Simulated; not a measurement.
# VN2: magnetic order and moments, part 2 of 2

Aim, for VN2: find which magnetic order is lowest.

DFT PBEsol, scalar-relativistic, plane waves, PAW for the base; runs at other levels say so in their headings and inputs. Earlier steps stand in the parts before. Steps at another level of theory say so in their titles or inputs.

**7. Magnetic start with r2SCAN: large parallel starting moments**

input.yaml reads:

```yaml
crystal:
  lattice:
    - [-2.15075, 2.15075, 2.49135]
    - [2.15075, -2.15075, 2.49135]
    - [2.15075, 2.15075, -2.49135]
  atoms:
    - { symbol: V, position: [0.25, 0.25, 0.0], spin: 3.5 }
    - { symbol: V, position: [0.75, 0.75, 0.0], spin: 3.5 }
    - { symbol: "N", position: [0.1151, 0.6151, 0.7302] }
    - { symbol: "N", position: [0.6151, 0.8849, 0.5] }
    - { symbol: "N", position: [0.8849, 0.3849, 0.2698] }
    - { symbol: "N", position: [0.3849, 0.1151, 0.5] }
basis:
  ecutwfc: 500
kpoints:
  mp_grid: { grid: [12, 12, 12] }
hamiltonian:
  xc: r2scan
scf:
  occupations: { method: gaussian, width: 0.1 }
  lower_state_search: "off"
output:
  forces: true
  stress: true
  eigenvalues: true
  populations: true
  write_density: true
  write_potential: true
  elf: true
  volumetric_format: npy
magnetization:
  spin_polarized: true
```

Started as:

```
dft run input.yaml --threads 1 --pin off --max-ram 2560MiB --backend cpu --events-out ev --progress --plain --runs-dir out
```

The log of the run:

```text
Warning: RAYON_NUM_THREADS=1 ignored (pool sized by the plan → 1); use --threads N
Engine: dft, x86_64-unknown-linux-gnu
Pseudopotentials: kind: paw
Pseudopotential: V, paw, valence charge 13, recommended cutoff 500 eV (meta_gga), V.paw
Pseudopotential: N, paw, valence charge 5, recommended cutoff 500 eV (meta_gga), N.paw
Functional definition: r2SCAN
  parameter k0 = 0.174
  parameter k1 = 0.065
  parameter a1 = 4.9479
  exchange = r2scan_x(k0 = k0, k1 = k1, a1 = a1)
  correlation = r2scan_c
Crystal: 6 atoms, lattice volume = 46.097 Å³
Basis set: ecut = 500 eV, 1145 PW (Γ), exchange–correlation on 120×120×120 points (64 copies of the dense FFT grid, shifted against one another)
Bands: 33, of which v1, the nominal top of the filled ones, is band 23 counted from 1 (22 counted from 0)
Symmetry: 16 space group operations
Space group: I4/mcm (ITA 140), of the structure as read, at distance tolerance 3.6e-5 Å
Magnetic group: BNS 140.541 (UNI 1201), of the structure as read, at distance tolerance 3.6e-5 Å
k-points: 163 of 1728
Non-local potential: V, projectors of the file, l = 0: 3, l = 1: 2, l = 2: 3, l = 3: 1
Non-local potential: N, projectors of the file, l = 0: 2, l = 1: 2, l = 2: 1
PAW form: soft (Blöchl's): semilocal exchange-correlation on the pseudo side does not see the compensation charge
PAW frozen core: V, regenerated for the run's functional (the file was generated under x = pbe(κ = 0.804, μ = 0.2195149727645171), c = pbe(β = 0.06672455060314922))
PAW frozen core: N, regenerated for the run's functional (the file was generated under x = pbe(κ = 0.804, μ = 0.2195149727645171), c = pbe(β = 0.06672455060314922))
PAW one-centre angular grid: V, 590 points (default); XC on 160 Gauss nodes
PAW one-centre angular grid: N, 302 points (default); XC on 160 Gauss nodes
Initial density: superposition of atomic densities (chi_scale 0.1, normalization cell, long waves kept (reshape's long-wave potential 0.00 eV rms))
Starting moments: Σ|m| = 7 μB on 2 of 6 sites
Initial wavefunctions: pseudopotential atomic-orbital guess
Functional: x = r2scan, c = r2scan; τ floored in thin density (d = 2e-4 eV/Å³)
SCF iter   1: F=-7371.455912 eV  HF=-7372.153629 eV  |F-HF|=6.98e-1  |Δ(HF+E_count)|=         —  Δρ=1.60e-1 (↑1.05e-1 ↓1.60e-1)  dr2=5.87e0  dr2_τ=4.35e-1  dr2_m=6.58e0  M=2.192 μB ∫|m|=4.118 μB  β_m=0.30  ethr=3.10e-3  ⟨swp⟩=5.5  Hψ=40680  notcnv=0
preconditioner: auto → Kerker (q_TF=auto, 2.727 Å⁻¹)  [metal: Δε(μ)=0.010 eV  Ē_g=11.233 eV  σ=0.100 eV  W_gap=0.05  n_scr=14 (ndim 8)  ℏωp=30.0 eV  f_vac=0.000  D(μ)=2.42/eV (n_scr^D=18)]
spin=Collinear: Kerker preconditioning applied to the charge; magnetization (m = ρ↑ − ρ↓) channel mixes plain (no charge-response kernel on spin).
SCF iter   2: F=-7375.146635 eV  HF=-7373.604355 eV  |F-HF|=1.54e0  |Δ(HF+E_count)|=    1.45e0  Δρ=1.12e-1 (↑1.10e-1 ↓1.12e-1)  dr2=1.49e0  dr2_τ=1.39e-1  dr2_m=4.75e0  M=1.786 μB ∫|m|=3.530 μB  β_m=0.30  ethr=3.10e-3  ⟨swp⟩=2.4  Hψ=20745  notcnv=0  defer=326  κ⁻¹=1.0e0(r=1)
SCF iter   3: F=-7375.470138 eV  HF=-7374.616881 eV  |F-HF|=8.53e-1  |Δ(HF+E_count)|=    1.01e0  Δρ=8.66e-2 (↑8.66e-2 ↓8.66e-2)  dr2=8.60e-1  dr2_τ=7.18e-2  dr2_m=2.90e0  M=1.597 μB ∫|m|=3.222 μB  β_m=0.30  ethr=3.10e-3  ⟨swp⟩=2.0  Hψ=14946  notcnv=0  defer=326  κ⁻¹=2.6e-2(r=2)
SCF iter   4: F=-7375.714523 eV  HF=-7375.131357 eV  |F-HF|=5.83e-1  |Δ(HF+E_count)|=   5.14e-1  Δρ=6.64e-2 (↑6.18e-2 ↓6.64e-2)  dr2=6.92e-2  dr2_τ=4.30e-2  dr2_m=1.72e0  M=1.464 μB ∫|m|=2.974 μB  β_m=0.30  ethr=1.87e-3  ⟨swp⟩=2.0  Hψ=19412  notcnv=0  defer=326  κ⁻¹=7.3e-4(r=3)
SCF iter   5: F=-7375.842515 eV  HF=-7375.469803 eV  |F-HF|=3.73e-1  |Δ(HF+E_count)|=   3.38e-1  Δρ=5.67e-2 (↑5.67e-2 ↓4.95e-2)  dr2=4.45e-2  dr2_τ=2.87e-2  dr2_m=1.18e0  M=1.319 μB ∫|m|=2.665 μB  β_m=0.30  ethr=1.51e-4  ⟨swp⟩=2.0  Hψ=20558  notcnv=0  defer=326  κ⁻¹=6.7e-4(r=4)
SCF iter   6: F=-7375.913068 eV  HF=-7375.685950 eV  |F-HF|=2.27e-1  |Δ(HF+E_count)|=   2.16e-1  Δρ=4.73e-2 (↑4.73e-2 ↓4.02e-2)  dr2=3.42e-2  dr2_τ=1.85e-2  dr2_m=8.05e-1  M=1.182 μB ∫|m|=2.413 μB  β_m=0.30  ethr=9.67e-5  ⟨swp⟩=2.9  Hψ=20958  notcnv=0  defer=326  κ⁻¹=5.2e-5(r=5)
SCF iter   7: F=-7375.983430 eV  HF=-7375.817213 eV  |F-HF|=1.66e-1  |Δ(HF+E_count)|=   1.31e-1  Δρ=3.53e-2 (↑3.53e-2 ↓3.47e-2)  dr2=2.39e-3  dr2_τ=1.13e-2  dr2_m=5.17e-1  M=1.098 μB ∫|m|=2.237 μB  β_m=0.30  ethr=7.43e-5  ⟨swp⟩=2.0  Hψ=17770  notcnv=0  defer=326  κ⁻¹=3.3e-6(r=6)
SCF iter   8: F=-7376.019530 eV  HF=-7375.907219 eV  |F-HF|=1.12e-1  |Δ(HF+E_count)|=   9.00e-2  Δρ=2.87e-2 (↑2.86e-2 ↓2.87e-2)  dr2=8.22e-4  dr2_τ=7.39e-3  dr2_m=3.47e-1  M=1.025 μB ∫|m|=2.067 μB  β_m=0.30  ethr=5.20e-6  ⟨swp⟩=2.0  Hψ=19693  notcnv=0  defer=326  κ⁻¹=1.4e-6(r=7)
SCF iter   9: F=-7376.049441 eV  HF=-7375.969594 eV  |F-HF|=7.98e-2  |Δ(HF+E_count)|=   6.24e-2  Δρ=2.58e-2 (↑2.58e-2 ↓2.34e-2)  dr2=4.50e-3  dr2_τ=5.42e-3  dr2_m=2.55e-1  M=0.941 μB ∫|m|=1.891 μB  β_m=0.77  ethr=1.79e-6  ⟨swp⟩=2.4  Hψ=19737  notcnv=0  defer=326
Mixer restart at iter 9: flushing history
spin-set hold released at iteration 9 (site moments contracting): the magnetisation degrees of freedom join the quasi-Newton model from the next iteration; the mixer history was flushed
[... 11 lines left out ...]
SCF iter  21: F=-7376.191684 eV  HF=-7376.191674 eV  |F-HF|=1.02e-5  |Δ(HF+E_count)|=   1.29e-5  Δρ=9.79e-5 (↑6.85e-5 ↓9.79e-5)  dr2=5.32e-7  dr2_τ=1.04e-7  dr2_m=2.83e-6  M=0.020 μB ∫|m|=0.033 μB  β_m=1.20  ethr=3.69e-9  ⟨swp⟩=2.1  Hψ=17855  notcnv=0  defer=326  κ⁻¹=3.3e-5(r=8)
SCF iter  22: F=-7376.191694 eV  HF=-7376.191687 eV  |F-HF|=6.83e-6  |Δ(HF+E_count)|=   1.32e-5  Δρ=7.61e-5 (↑5.01e-5 ↓7.61e-5)  dr2=3.75e-7  dr2_τ=6.09e-8  dr2_m=1.61e-6  M=0.015 μB ∫|m|=0.025 μB  β_m=1.20  ethr=1.16e-9  ⟨swp⟩=3.0  Hψ=18970  notcnv=0  defer=326  κ⁻¹=1.6e-5(r=8)
SCF iter  23: F=-7376.191705 eV  HF=-7376.191703 eV  |F-HF|=2.13e-6  |Δ(HF+E_count)|=   1.63e-5  Δρ=1.18e-5 (↑1.18e-5 ↓1.06e-5)  dr2=1.35e-8  dr2_τ=1.84e-9  dr2_m=4.61e-8  M=0.007 μB ∫|m|=0.011 μB  β_m=1.20  ethr=2.17e-10  ⟨swp⟩=12.9  Hψ=74428  notcnv=0  κ⁻¹=6.0e-6(r=8)
SCF iter  24: F=-7376.191708 eV  HF=-7376.191707 eV  |F-HF|=1.96e-7  |Δ(HF+E_count)|=   4.05e-6  Δρ=9.46e-6 (↑8.09e-6 ↓9.46e-6)  dr2=1.22e-8  dr2_τ=1.10e-9  dr2_m=2.57e-8  M=0.003 μB ∫|m|=0.005 μB  β_m=1.20  ethr=2.94e-11  ⟨swp⟩=10.0  Hψ=67744  notcnv=0  κ⁻¹=9.6e-6(r=8)
SCF iter  25: F=-7376.191708 eV  HF=-7376.191708 eV  |F-HF|=4.71e-8  |Δ(HF+E_count)|=   5.74e-7  Δρ=4.12e-6 (↑4.12e-6 ↓3.59e-6)  dr2=5.30e-9  dr2_τ=3.25e-10  dr2_m=2.61e-9  M=0.001 μB ∫|m|=0.002 μB  β_m=1.20  ethr=2.65e-11  ⟨swp⟩=9.8  Hψ=64036  notcnv=0  κ⁻¹=9.2e-6(r=8)
iter 26 did not close the SCF: its close was put off for a magnetic moment that had not settled (scf_convergence_deferred on its scf_iter line)
SCF iter  26: F=-7376.191708 eV  HF=-7376.191708 eV  |F-HF|=6.50e-8  |Δ(HF+E_count)|=   1.81e-8  Δρ=2.51e-6 (↑1.75e-6 ↓2.51e-6)  dr2=1.35e-9  dr2_τ=9.51e-11  dr2_m=1.27e-9  M=-0.001 μB ∫|m|=0.001 μB  β_m=1.20  ethr=1.15e-11  ⟨swp⟩=9.7  Hψ=63845  notcnv=0  κ⁻¹=2.1e-6(r=8)
iter 27 did not close the SCF: its close was put off for a magnetic moment that had not settled (scf_convergence_deferred on its scf_iter line)
SCF iter  27: F=-7376.191708 eV  HF=-7376.191708 eV  |F-HF|=3.97e-9  |Δ(HF+E_count)|=   1.01e-7  Δρ=7.34e-7 (↑5.92e-7 ↓7.34e-7)  dr2=1.68e-10  dr2_τ=7.41e-12  dr2_m=8.07e-11  M=-0.000 μB ∫|m|=0.000 μB  β_m=1.20  ethr=2.94e-12  ⟨swp⟩=5.0  Hψ=57275  notcnv=0  κ⁻¹=2.5e-5(r=8)
SCF iter  28: F=-7376.191708 eV  HF=-7376.191708 eV  |F-HF|=6.72e-10  |Δ(HF+E_count)|=   6.69e-9  Δρ=3.20e-7 (↑3.20e-7 ↓2.68e-7)  dr2=4.16e-11  dr2_τ=2.41e-12  dr2_m=1.36e-11  M=0.000 μB ∫|m|=0.000 μB  ethr=1.00e-12  ⟨swp⟩=4.8  Hψ=54981  notcnv=0
WARN: the starting moments were not kept: the SCF closed with an absolute magnetisation of 1.1e-4 μB, where they sum to 7 μB in size (2 sites). That is at most 0.1 of that sum. Measured as dr2_m measures the in/out step, that magnetisation stands 3.8e-9 eV from none, at or under the dr2_threshold of 1.0e-7 eV: it is no larger than a step whose dr2_m would equal this threshold. The system may hold no moment; this SCF shows only that its start led to no more than that. To try another start: raise the starting moments (crystal.atoms[].spin, magnetization.per_species, magnetization.initial_magnetization, or on a non-collinear deck that types none of these the spinor_matrix: blocks that start its atoms; where the total moment is fixed, keep their sum and leave initial_magnetization as it is; typed ones take the place of any that the run laid by itself, positive ones on a crystal's lanthanoids without a Hubbard term where scf.initial_density.shell_occupations: [] is typed) or, if the notice of its spin-set hold's release reads "site moments contracting" or "site moments show no strong build", lengthen the hold (scf.mixing.spin_hold: { on: { confirm: 4 } }). Each may lead to a state that holds a moment. A second SCF, from the converged charge density, with the starting moments and any scf.initial_density.shell_occupations laid on it anew, would have followed, and was not run: the deck does not ask for one (magnetization.retry_lost_moments is false, the default). To let it run, set magnetization.retry_lost_moments: true and run the deck again, where that key's refused combinations let it; where memory then withholds it, that run's warning says so.
SCF 1 converged in 28 iterations: F = -7376.191708 eV  dr2 = 4.16e-11
this state was not tested for a lower state beside it, because the mixer in use, unlike msr1, does not test its closes by its own steps (another_mixer; see scf.mixing.algorithm and scf.lower_state_search)
SCF converged after 28 iterations
Magnetization: 0.0001 μB (23.0000 up, 23.0000 down)
Absolute magnetization: 0.0001 μB (∫|ρ↑−ρ↓|, with the PAW one-centre terms)
Spin contamination: 0.0000 ħ² per cell (⟨S²⟩ above its minimum at these occupations)
Per-site moments (μB) at R_I (Å): [(3.725894663298803e-5, 0.8787316032113226), (3.7258946633027704e-5, 0.8787316032113226), (-3.6256251531472674e-6, 0.5776492279774091), (-3.6256251531040217e-6, 0.5776492279774091), (-3.6256251531205207e-6, 0.5776492279774091), (-3.625625153125215e-6, 0.5776492279774091)]
Free energy (F): -7376.191708 eV
Harris-Foulkes:  -7376.191708 eV  (|F-HF|=6.72e-10)
Internal energy: -7376.181304 eV  (E = F + TS)
E sigma→0 (E₀):  -7376.186506 eV
Entropy (-TS):   -0.010404 eV (-1.734 meV/atom)
Fermi energy:    17.303327 eV
--- Per-component energies (eV) ---
  E_band       = -227.253602
  E_kinetic    = 1201.871406
  E_local      = -2199.379243  (includes V_loc(G=0)·N_el)
  E_nonlocal   = 84.954205
  E_hartree    = 916.476257
  E_xc         = -493.801493
  E_vxc        = -709.105001  (∫ρ·V_xc dr)
  E_paw        = -2754.493729  (= ΣΔE_a)
  E_vpaw       = -482.245734  (= ΣTr[D̂ρ^β])
  E_aug_tail   = 0.000425  (compensation charges beyond the density's cutoff)
  E_vtau       = 43.697789  (kinetic-family band-sum trace: ∫τ·v_τ [+ j·A + Jᵃ·Aᵃ] dr)
  E_ewald      = -4131.159312
  E_core_change = -0.649820  (= ΣΔE_core)
  E_smearing   = -0.010404  (= −TS)
  E_closure    = 0.000000  (closes the sum)
  Σ components = -7376.191708   (vs F -7376.191708, Δ=0.00e0)
--- Forces (eV/Å), atoms counted from 1 ---
  atom   1  V     -0.00000000    -0.00000000     0.00000000
  atom   2  V     -0.00000000    -0.00000000     0.00000000
  atom   3  N     -0.26488382    -0.26488382     0.00000000
  atom   4  N      0.26488382    -0.26488382    -0.00000000
  atom   5  N      0.26488382     0.26488382     0.00000000
  atom   6  N     -0.26488382     0.26488382    -0.00000000
  max |Σ_I F_I| component: 1.11e-16 eV/Å
--- Stress (GPa, compression-positive) ---
       -4.431497       0.000000       0.000000
        0.000000      -4.431497       0.000000
       -0.000000      -0.000000      -9.996062
  P = ⅓ Tr σ = -6.2864 GPa (-62.864 kbar)
--- Band table (eV; the first three rows and the last of 326) ---
  k-point 0 ↑: bands = ["-51.0345", "-50.8728", "-23.9681", "-23.7437", "-23.7437", "-23.7361", "-23.7361", "-23.0926", "-5.6454", "-2.6015", "3.3463", "3.3463", "8.3353", "8.5269", "8.8824", "10.3299", "10.3299", "13.2590", "13.7694", "14.2594", "14.4635", "14.5466", "14.5466", "18.1105", "18.3820", "18.3820", "18.7440", "19.1391", "19.5876", "19.6505", "19.6505", "21.8954", "26.8196"]
  k-point 1 ↑: bands = ["-51.0335", "-50.8736", "-23.9705", "-23.7492", "-23.7452", "-23.7349", "-23.7344", "-23.0916", "-5.5777", "-2.6814", "3.3880", "3.4427", "8.0278", "8.3568", "8.7743", "10.2969", "11.0933", "13.1702", "13.6546", "14.2665", "14.3249", "14.5340", "14.5795", "18.0441", "18.3463", "18.4603", "18.6119", "19.2813", "19.6396", "19.7480", "19.8116", "21.7426", "26.3915"]
  k-point 2 ↑: bands = ["-51.0308", "-50.8759", "-23.9772", "-23.7847", "-23.7491", "-23.7315", "-23.7090", "-23.0891", "-5.3845", "-2.8831", "3.5037", "3.5687", "7.2769", "8.4153", "8.9638", "10.2124", "12.1574", "12.9690", "13.3534", "13.7864", "14.2994", "14.6111", "14.7369", "18.0108", "18.2242", "18.3716", "18.5143", "19.6101", "19.6285", "20.0774", "20.1887", "21.3951", "25.8733"]
  k-point 162 ↓: bands = ["-51.0054", "-50.8981", "-24.0480", "-23.8935", "-23.8935", "-23.6178", "-23.6178", "-23.0659", "-3.9586", "-3.8470", "3.4676", "3.4676", "6.6204", "9.5840", "9.5840", "10.4699", "10.4812", "10.7190", "12.3527", "15.0520", "15.0520", "16.9866", "17.0327", "17.2529", "17.2647", "17.3408", "19.3401", "19.4173", "19.4173", "19.4724", "20.2172", "20.2172", "26.2961"]
--- Löwdin populations: 6 sites ---
  site symbol       q [e]    m [muB]
     0      V     11.9691     0.0000
     1      V     11.9691     0.0000
     2      N      5.4650    -0.0000
     3      N      5.4650    -0.0000
     4      N      5.4650    -0.0000
     5      N      5.4650    -0.0000
  spilling = 0.004383 (of n_electrons = 46.000000)
```

Run time: 5.3 min. Hardware: 1 thread of Intel Xeon at 2.50GHz (Skylake/Cascade Lake), shared host; peak memory 0.8 GiB.

By site:

```tsv
atom	Löwdin electrons
V1	11.97
V2	11.97
N3	5.46
N4	5.46
N5	5.46
N6	5.46
```

The Löwdin counts miss 0.20 of the 46 electrons, which the atomic orbitals do not span, so they are no charges.

The maps below are laid out on this run's own conventional cell (a, b, c = 4.301, 4.301, 4.983 Å).

Density in a lattice plane of the grid's cell (edges 4.30 and 4.30 Å, at 0.000 of the third edge), which holds N.

Ten even steps from ' ' (0.22 e/Å³) to '@' (3.59 e/Å³):
```
          ::--**%%%%%%##**==--::::..            
        ..::==##@@@@@@%%++--....                
          ..==**@@@@@@%%++::..                  
..        ..::==**%%%%**--..            ....::..
::..        ..::--====--::..        ..::--====--
--..            ....::....        ..::==**%%%%**
++::..                            ..==**@@@@@@%%
++--....                        ..::==##@@@@@@%%
**==--::::..                      ::--**%%%%%%##
****++++==--::..                  ..::--==++++**
**##%%%%%%**--::                      ..::::--==
++%%@@@@@@##==::..                        ....--
++%%@@@@@@**==..                            ..::
--**%%%%**==::..        ....::....            ..
::--====--::..        ..::--====--::..        ..
....::....            ..--**%%%%**==::..        
                    ..::++%%@@@@@@**==..        
                  ....--++%%@@@@@@##==::..      
              ..::::--==**##%%%%%%**--::        
          ..::--==++++******++++==--::..        
```
Columns run along the first of these edges and rows up along the second, over one cell in 24 and 20 even steps from the bottom left corner. Atoms in the plane (fractional): N at (0.62, 0.12), N at (0.88, 0.62), N at (0.38, 0.88), N at (0.12, 0.38).

ELF in the same plane.

Ten even steps from ' ' (0.07) to '@' (0.86):
```
::....--**@@@@@@**----**@@%%##**####**==::......
......--**@@@@##--    --####++--::::........::::
--::..::++##%%##==..::++####==..      ..--==++==
##==....::++######**##%%@@##--      ::==**%%%%%%
@@**::    ::++##%%@@@@@@@@**::    ::++##%%@@@@@@
@@##--      ::==**%%%%%%##==....::++####****##%%
####==..      ..--==++==--::..::++##%%##==..::++
####++----::........::::......--**%%@@##--    --
@@%%##********==::......::....--**@@@@@@**----**
@@@@####%%@@@@##==::..::::::..::==##@@@@%%####@@
@@**----**@@@@@@**--....::......::==********##%%
##--    --##@@%%**--......::::........::----++##
##++::..==##%%##++::..::--==++==--..      ..==##
@@%%##****####++::....==##%%%%%%**==::      --##
@@@@@@@@%%##++::    ::**@@@@@@@@%%##++::    ::**
##%%%%%%**==::      --##@@%%##**######++::....==
--==++==--..      ..==####++::..==##%%##++::..::
..::::........::::--++####--    --##@@@@**--....
::......::==**####**##%%@@**----**@@@@@@**--....
::::..::==##@@@@%%####@@@@@@####%%@@@@##==::..::
```
Columns run along the first of these edges and rows up along the second, over one cell in 24 and 20 even steps from the bottom left corner. Atoms in the plane (fractional): N at (0.62, 0.12), N at (0.88, 0.62), N at (0.38, 0.88), N at (0.12, 0.38).

Both are smooth fields of the valence electrons: close to the nuclei they are not physical.

Outside the cores ELF peaks at 0.88 on the N–V line, 0.7 Å from N; 0.88 in the shell around N, 0.6 Å from N; 0.86 on the N–N line, 0.7 Å from N.

Read-out: -1229.3644 eV/atom at zero smearing, pressure -6.29 GPa, largest force 0.375 eV/Å and no gap on the mesh. The moments have vanished. The log warns that the starting moments were lost; that the state wasn't tested for a lower one.

**8. Which state is lowest with r2SCAN**

All runs keep the base geometry. Energies are extrapolated to zero smearing. Site moments are spin moments in atom-centred spheres that scale with the neighbour distance.

```tsv
start	ends	energy above the lowest (meV/atom)	site moments (μB)	gap on the mesh (eV)	pressure (GPa)	CPU time
no spin	non-magnetic (imposed)	0.00	none	metal	-6.3	43 s
large parallel starting moments	non-magnetic	0.00	none over 0.05	metal	-6.3	5.3 min
```

**9. What came out**

This closing draws on all 2 parts.

| quantity | value |
| --- | --- |
| magnetic state | non-magnetic from all starts in the table |
| magnetic state with r2SCAN | non-magnetic from all starts in the table |

No start in the table keeps a moment. No start in the table with r2SCAN keeps a moment. The listed cell is far from this method's equilibrium (-11.6 GPa, forces up to 0.46 eV/Å), so its values are not those of the relaxed crystal.
